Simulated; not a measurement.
# Rb3Pt: which structure is lowest, part 4 of 4

Which of 2 starting structures gives the lowest energy for Rb3Pt? Each is relaxed alike.

DFT PBE, scalar-relativistic, plane waves, PAW.

## Step 9: Second relaxation (candidate B)

input.yaml

```yaml
crystal:
  lattice:
    - [9.809968664, 0.0, 0.0]
    - [-4.904984332, 8.4956820734, 0.0]
    - [0.0, 0.0, 4.9424913335]
  atoms:
    - { symbol: Rb, position: [0.7993677482, 0.5987354964, 0.25] }
    - { symbol: Rb, position: [0.2006322518, 0.7993677482, 0.75] }
    - { symbol: Rb, position: [0.4012645036, 0.2006322518, 0.25] }
    - { symbol: Rb, position: [0.2006322518, 0.4012645036, 0.75] }
    - { symbol: Rb, position: [0.7993677482, 0.2006322518, 0.25] }
    - { symbol: Rb, position: [0.5987354964, 0.7993677482, 0.75] }
    - { symbol: Pt, position: [0.3333333333, 0.6666666667, 0.25] }
    - { symbol: Pt, position: [0.6666666667, 0.3333333333, 0.75] }
basis:
  ecutwfc: 420
kpoints:
  mp_grid: { grid: [6, 6, 8] }
hamiltonian:
  xc: pbe
scf:
  occupations: { method: gaussian, width: 0.1 }
output:
  forces: true
  stress: true
  eigenvalues: true
relax:
  adjacent_minimum: "off"
  f_tol: 0.01
  max_steps: 80
  cell: { stress_tol: 0.05 }
```

Started as:

```console
$ dft run input.yaml --threads 1 --pin off --max-ram 2560MiB --backend cpu --events-out ev --progress --plain --runs-dir out
```

The log of the run:

```text
Warning: RAYON_NUM_THREADS=1 ignored (pool sized by the plan → 1); use --threads N
Engine: dft, aarch64-unknown-linux-gnu
Pseudopotentials: kind: paw
Pseudopotential: Rb, paw, valence charge 9, recommended cutoff 420 eV (normal), Rb.paw
Pseudopotential: Pt, paw, valence charge 18, recommended cutoff 420 eV (normal), Pt.paw
Functional definition: PBE
  parameter kappa = 0.804
  parameter beta = 0.06672455060314922
  exchange = pbe_x(kappa = kappa, mu = beta*pi^2/3)
  correlation = pbe_c(beta = beta)
Crystal: 8 atoms, lattice volume = 411.919 Å³
Basis set: ecut = 420 eV, 8057 PW (Γ), exchange–correlation on 144×144×72 points (8 copies of the dense FFT grid, shifted against one another)
Bands: 54, of which v1, the nominal top of the filled ones, is band 45 counted from 1 (44 counted from 0)
Symmetry: 24 space group operations
Space group: P63/mmc (ITA 194), of the structure as read, at distance tolerance 7.4e-5 Å
k-points: 35 of 288
Non-local potential: Rb, projectors of the file, l = 0: 3, l = 1: 2, l = 2: 2
Non-local potential: Pt, projectors of the file, l = 0: 3, l = 1: 2, l = 2: 2, l = 3: 1
PAW form: soft (Blöchl's): semilocal exchange-correlation on the pseudo side does not see the compensation charge
PAW one-centre angular grid: Rb, 110 points (default); XC on 64 Gauss nodes
PAW one-centre angular grid: Pt, 590 points (default); XC on 64 Gauss nodes
Initial density: superposition of atomic densities (neutral atoms: chi_scale 0, normalization atom), corrected by the library's trained network
Initial wavefunctions: pseudopotential atomic-orbital guess
Functional: x = pbe(κ = 0.804, μ = 0.2195149727645171), c = pbe(β = 0.06672455060314922)
SCF iter   1: F=—  HF=-44649.139981 eV  |F-HF|=—  |Δ(HF+E_count)|=         —  Δρ=1.99e-3  dr2=1.10e-1  ethr=1.77e-3  ⟨swp⟩=8.2  Hψ=7851  notcnv=0
preconditioner: auto → LDOS  [metal: Δε(μ)=0.041 eV  Ē_g=9.414 eV  σ=0.100 eV  W_gap=0.23  n_scr=68 (ndim 8)  ℏωp=14.4 eV  f_vac=0.048  D(μ)=3.18/eV (n_scr^D=6)  β→1.0]
SCF iter   2: F=—  HF=-44649.136321 eV  |F-HF|=—  |Δ(HF+E_count)|=   3.66e-3  Δρ=2.42e-3  dr2=5.41e-2  ethr=1.22e-4  ⟨swp⟩=2.0  Hψ=2616  notcnv=0
preconditioner: auto → Kerker (q_TF=auto, 2.117 Å⁻¹)  [metal: Δε(μ)=0.045 eV  Ē_g=9.416 eV  σ=0.100 eV  W_gap=0.24  n_scr=68 (ndim 8)  ℏωp=14.4 eV  f_vac=0.005  D(μ)=3.74/eV (n_scr^D=14)  β→0.5]
SCF iter   3: F=—  HF=-44649.132712 eV  |F-HF|=—  |Δ(HF+E_count)|=   3.61e-3  Δρ=1.67e-3  dr2=2.50e-2  ethr=6.02e-5  ⟨swp⟩=2.0  Hψ=2223  notcnv=0
SCF iter   4: F=—  HF=-44649.128537 eV  |F-HF|=—  |Δ(HF+E_count)|=   4.18e-3  Δρ=3.47e-4  dr2=6.40e-4  ethr=2.78e-5  ⟨swp⟩=2.0  Hψ=2172  notcnv=0
SCF iter   5: F=—  HF=-44649.128551 eV  |F-HF|=—  |Δ(HF+E_count)|=   1.38e-5  Δρ=1.15e-4  dr2=1.09e-4  ethr=7.11e-7  ⟨swp⟩=2.1  Hψ=3300  notcnv=0
SCF iter   6: F=—  HF=-44649.128544 eV  |F-HF|=—  |Δ(HF+E_count)|=   6.84e-6  Δρ=2.78e-5  dr2=1.38e-5  ethr=1.21e-7  ⟨swp⟩=2.0  Hψ=2249  notcnv=0
SCF iter   7: F=—  HF=-44649.128465 eV  |F-HF|=—  |Δ(HF+E_count)|=   7.95e-5  Δρ=1.71e-5  dr2=4.76e-6  ethr=1.53e-8  ⟨swp⟩=1.8  Hψ=1983  notcnv=0  defer=5
SCF iter   8: F=—  HF=-44649.128464 eV  |F-HF|=—  |Δ(HF+E_count)|=   3.74e-7  Δρ=4.75e-6  dr2=3.14e-7  ethr=5.29e-9  ⟨swp⟩=2.1  Hψ=2361  notcnv=0  defer=5
SCF iter   9: F=-44649.128464 eV  HF=-44649.128464 eV  |F-HF|=9.68e-10  |Δ(HF+E_count)|=   3.62e-8  Δρ=1.42e-6  dr2=1.65e-8  ethr=1.11e-10  ⟨swp⟩=12.5  Hψ=9044  notcnv=0
SCF 1 converged in 9 iterations: F = -44649.128464 eV  dr2 = 1.65e-8
relax step   1: F+E_penalty+E_count = -44649.12846419 eV  Δ(F+E_penalty+E_count) = +0.000e0 eV  max|allowed force component| = 6.941e-4 eV/Å  Δτ_max = 0.0000 Å  P = +0.025 GPa  Ω = 411.919 Å³  (9 SCF iters, dr2 threshold 1.00e-7 eV, accepted)
Initial density: handed on by an earlier stage of this run
Initial wavefunctions: pseudopotential atomic-orbital guess (no wavefunctions were taken with the density)
iter 1 solved again at ethr=8.15e-7 eV; its pass at ethr=3.10e-3 eV (dr2=7.33e-4 eV) is discarded
SCF iter   1: F=—  HF=-44649.128548 eV  |F-HF|=—  |Δ(HF+E_count)|=         —  Δρ=2.24e-6  dr2=3.50e-8  ethr=8.15e-7  ⟨swp⟩=3.6  Hψ=13065  notcnv=0
eigensolver tolerance schedule: the retry pair's looser diagonalisation over-reported the residual by 20974.65 of it (diagonalisation noise at an unbounded share of the residual, at the tolerance the schedule requests for it); recorded, not acted on — ethr = c·dr2/N_el stays at c = 1.0e-1
preconditioner: auto → LDOS  [metal: Δε(μ)=0.033 eV  Ē_g=9.447 eV  σ=0.100 eV  W_gap=0.18  n_scr=68 (ndim 8)  ℏωp=14.4 eV  f_vac=0.013  D(μ)=3.93/eV (n_scr^D=14)  β→1.0]
SCF iter   2: F=—  HF=-44649.128464 eV  |F-HF|=—  |Δ(HF+E_count)|=   8.37e-5  Δρ=4.57e-6  dr2=1.57e-7  ethr=3.88e-11  ⟨swp⟩=3.7  Hψ=5107  notcnv=0
SCF iter   3: F=—  HF=-44649.128464 eV  |F-HF|=—  |Δ(HF+E_count)|=   2.46e-8  Δρ=9.54e-7  dr2=3.96e-9  ethr=3.88e-11  ⟨swp⟩=2.0  Hψ=3396  notcnv=0
SCF iter   4: F=—  HF=-44649.128464 eV  |F-HF|=—  |Δ(HF+E_count)|=  4.95e-10  Δρ=4.92e-7  dr2=1.40e-9  ethr=4.40e-12  ⟨swp⟩=2.0  Hψ=3398  notcnv=0
SCF iter   5: F=—  HF=-44649.128464 eV  |F-HF|=—  |Δ(HF+E_count)|=  1.38e-10  Δρ=2.36e-7  dr2=1.23e-10  ethr=1.55e-12  ⟨swp⟩=2.0  Hψ=2970  notcnv=0
SCF iter   6: F=-44649.128464 eV  HF=-44649.128464 eV  |F-HF|=3.64e-11  |Δ(HF+E_count)|=  1.46e-11  Δρ=1.41e-7  dr2=5.86e-11  ethr=1.00e-12  ⟨swp⟩=6.9  Hψ=6948  notcnv=0
SCF 2 converged in 6 iterations: F = -44649.128464 eV  dr2 = 5.86e-11
relax step   2: F+E_penalty+E_count = -44649.12846420 eV  Δ(F+E_penalty+E_count) = -7.276e-9 eV  max|allowed force component| = 6.891e-4 eV/Å  Δτ_max = 0.0000 Å  P = +0.025 GPa  Ω = 411.919 Å³  stress off target by 3.34e-2 GPa  SCF on the basis re-selected at this cell (its energy is not comparable with the rows above)  (6 SCF iters)
basis re-selected at this cell: Δ(F+E_penalty+E_count) = -7.276e-9 eV, ΔP = -0.000 GPa vs the last step (what re-selecting the basis moved, of the pressure what is left beyond the Pulay correction that the steps carried, after the strain that the cell walked since its last selection, with what the two solves' SCF thresholds leave and, on support functions, any second-order correction that the steps lacked; it is no measure of the basis error at this ecutwfc). This SCF's stress stands 3.34e-2 GPa from its target on what of the cell is left free (relax.cell.stress_tol is 5.00e-2 GPa) and its largest allowed force component is 6.89e-4 eV/Å (relax.f_tol is 1.00e-2 eV/Å): within both
SCF converged after 6 iterations
Free energy (F): -44649.128464 eV
Harris-Foulkes:  -44649.128464 eV  (|F-HF|=3.64e-11)
Internal energy: -44649.108800 eV  (E = F + TS)
E sigma→0 (E₀):  -44649.118632 eV
Entropy (-TS):   -0.019664 eV (-2.458 meV/atom)
Fermi energy:    4.693982 eV
--- Per-component energies (eV) ---
  E_band       = -1402.931898
  E_kinetic    = 2437.757011
  E_local      = -11657.156965  (includes V_loc(G=0)·N_el)
  E_nonlocal   = 1444.322593
  E_hartree    = 4300.779067
  E_xc         = -1304.798970
  E_vxc        = -1423.495072  (∫ρ·V_xc dr)
  E_paw        = -34619.434922  (= ΣΔE_a)
  E_vpaw       = -805.918522  (= ΣTr[D̂ρ^β])
  E_aug_tail   = 0.000394  (compensation charges beyond the density's cutoff)
  E_ewald      = -5250.577008
  E_smearing   = -0.019664  (= −TS)
  E_closure    = 0.000000  (closes the sum)
  Σ components = -44649.128464   (vs F -44649.128464, Δ=0.00e0)
--- Forces (eV/Å), atoms counted from 1 ---
  atom   1  Rb    -0.00000000     0.00068910    -0.00000000
  atom   2  Rb    -0.00059677     0.00034455    -0.00000000
  atom   3  Rb    -0.00059677    -0.00034455     0.00000000
  atom   4  Rb    -0.00000000    -0.00068910     0.00000000
  atom   5  Rb     0.00059677    -0.00034455     0.00000000
  atom   6  Rb     0.00059677     0.00034455    -0.00000000
  atom   7  Pt     0.00000000     0.00000000     0.00000000
  atom   8  Pt     0.00000000    -0.00000000    -0.00000000
  max |Σ_I F_I| component: 8.69e-18 eV/Å
--- Stress (GPa, compression-positive) ---
        0.033351       0.000000       0.000000
        0.000000       0.033351       0.000000
        0.000000       0.000000       0.009443
  P = ⅓ Tr σ = 0.0254 GPa (0.254 kbar)
--- Band table (eV; the first three rows and the last of 35) ---
  k-point 0: bands = ["-91.7684", "-91.7684", "-46.0620", "-46.0620", "-46.0295", "-46.0295", "-46.0295", "-46.0295", "-23.7549", "-23.7251", "-23.7209", "-23.7209", "-23.7066", "-23.7066", "-8.1319", "-8.0429", "-8.0429", "-8.0048", "-7.9764", "-7.9764", "-7.9621", "-7.8680", "-7.7900", "-7.7900", "-7.7201", "-7.7201", "-7.7193", "-7.7111", "-7.7083", "-7.7083", "-7.6882", "-7.6882", "1.6278", "2.4437", "3.0617", "3.1122", "3.2896", "3.2896", "3.3036", "3.3036", "3.3215", "3.3215", "3.3247", "3.3247", "4.6261", "4.9483", "4.9483", "5.0759", "5.0759", "6.6869", "7.2972", "7.3627", "7.3627", "7.4918"]
  k-point 1: bands = ["-91.7684", "-91.7684", "-46.0620", "-46.0620", "-46.0295", "-46.0295", "-46.0295", "-46.0295", "-23.7534", "-23.7259", "-23.7202", "-23.7202", "-23.7069", "-23.7069", "-8.1234", "-8.0439", "-8.0439", "-8.0140", "-7.9835", "-7.9835", "-7.9522", "-7.8670", "-7.7897", "-7.7897", "-7.7390", "-7.7256", "-7.7256", "-7.7202", "-7.7093", "-7.7093", "-7.6892", "-7.6892", "1.7488", "2.4981", "3.0994", "3.1401", "3.2439", "3.2439", "3.2996", "3.2996", "3.3183", "3.3183", "3.3736", "3.3736", "4.5981", "5.1048", "5.1048", "5.1743", "5.1743", "6.6945", "7.1374", "7.2044", "7.3247", "7.3247"]
  k-point 2: bands = ["-91.7684", "-91.7684", "-46.0620", "-46.0620", "-46.0295", "-46.0295", "-46.0295", "-46.0295", "-23.7493", "-23.7282", "-23.7181", "-23.7181", "-23.7079", "-23.7079", "-8.1021", "-8.0468", "-8.0468", "-8.0341", "-8.0024", "-8.0024", "-7.9239", "-7.8664", "-7.7868", "-7.7854", "-7.7854", "-7.7462", "-7.7357", "-7.7357", "-7.7122", "-7.7122", "-7.6956", "-7.6956", "2.0763", "2.6348", "3.1942", "3.2051", "3.2051", "3.2064", "3.3000", "3.3000", "3.3264", "3.3264", "3.4027", "3.4027", "4.5294", "5.4339", "5.4339", "5.5268", "5.5268", "6.4214", "6.7496", "6.8946", "7.1131", "7.1131"]
  k-point 34: bands = ["-91.7684", "-91.7684", "-46.0621", "-46.0621", "-46.0295", "-46.0295", "-46.0295", "-46.0295", "-23.7373", "-23.7373", "-23.7123", "-23.7123", "-23.7122", "-23.7122", "-8.0473", "-8.0473", "-8.0385", "-8.0385", "-7.9868", "-7.9868", "-7.9252", "-7.9252", "-7.8540", "-7.8540", "-7.8537", "-7.8537", "-7.7160", "-7.7160", "-7.6875", "-7.6875", "-7.6816", "-7.6816", "2.7977", "2.7977", "3.2490", "3.2490", "3.2640", "3.2640", "3.3454", "3.3454", "3.3561", "3.3561", "3.3847", "3.3847", "5.0442", "5.0442", "5.3180", "5.3180", "6.2978", "6.2978", "6.5499", "6.5499", "6.7511", "6.7511"]
--- Relaxed structure (1 steps of the walk, 1 accepted, 1 SCFs on fresh bases) ---
  F+E_penalty+E_count = -44649.12846420 eV   max|allowed force component| = 6.891e-4 eV/Å   (the final SCF, on the basis selected at the relaxed cell)
  cell:  # Å, volume = 411.9190 Å³
    - [9.809968664026966, 0.0, 0.0]
    - [-4.904984332013483, 8.495682073376646, 0.0]
    - [0.0, 0.0, 4.9424913335]
  atoms:
    - { symbol: Rb, position: [0.7993677482000001, 0.5987354964000001, 0.25] }
    - { symbol: Rb, position: [0.2006322518, 0.7993677482, 0.75] }
    - { symbol: Rb, position: [0.40126450359999993, 0.2006322518, 0.25] }
    - { symbol: Rb, position: [0.2006322518, 0.4012645036, 0.75] }
    - { symbol: Rb, position: [0.7993677481999999, 0.2006322518, 0.25] }
    - { symbol: Rb, position: [0.5987354964, 0.7993677482, 0.75] }
    - { symbol: Pt, position: [0.3333333333333333, 0.6666666666666667, 0.25] }
    - { symbol: Pt, position: [0.6666666666666666, 0.3333333333333333, 0.75] }
```

It took 1.8 min on 1 thread of Arm Neoverse V2, shared host; peak memory 0.89 GiB.

Step by step:

```
step  E - E(step 1) (eV/cell)  largest force component (eV/Å)  pressure (GPa)  volume (Å³)
   1                   0.0000                          0.0007            0.03       411.92
   2                   0.0000                          0.0007            0.03       411.92
```

Step 1 is the start. Step 2 repeats the geometry before it on a plane-wave basis chosen anew for that cell, so its energy need not be comparable with the rows above.

|  | before | after | change |
| --- | --- | --- | --- |
| a (Å) | 9.810 | 9.810 | 0.0 % |
| b (Å) | 9.810 | 9.810 | 0.0 % |
| c (Å) | 4.942 | 4.942 | 0.0 % |
| volume (Å³/atom) | 51.49 | 51.49 | 0.0 % |
| shortest distance (Å) | 3.345 | 3.345 | 0.0 % |
| space group (0.01 Å) | P6_3/mmc | P6_3/mmc | same |

Forces and stress were held to the start's 24 operations: a distortion of lower symmetry was not tested.

## Step 10: Results

What follows sums up all 4 parts.

Formation energies count from the elements, computed with the same settings in runs not shown here.

```
candidate                                                             start  space group at the end  atoms  volume (Å³/atom)  energy above the lowest (meV/atom)  gap on the mesh (eV)  formation energy (eV/atom)
        B                            Ni3Sn (D0_19) type (P6_3/mmc, No. 194)                P6_3/mmc      8             51.49                                 0.0                  0.00                      +0.127
        A  structure listed in a database for this formula (Pm-3m, No. 221)                   Pm-3m      4             40.99                               109.8                  0.00                      +0.237
```

What this shows: The lowest is B, in P6_3/mmc; A follows 110 meV/atom higher. Other structures, not tried here, may lie lower. The lowest formation energy here, +0.13 eV/atom, is positive, so the elements lie lower than the structures tried; another structure of the compound can lie lower. Spin-orbit coupling is left out for Pt.
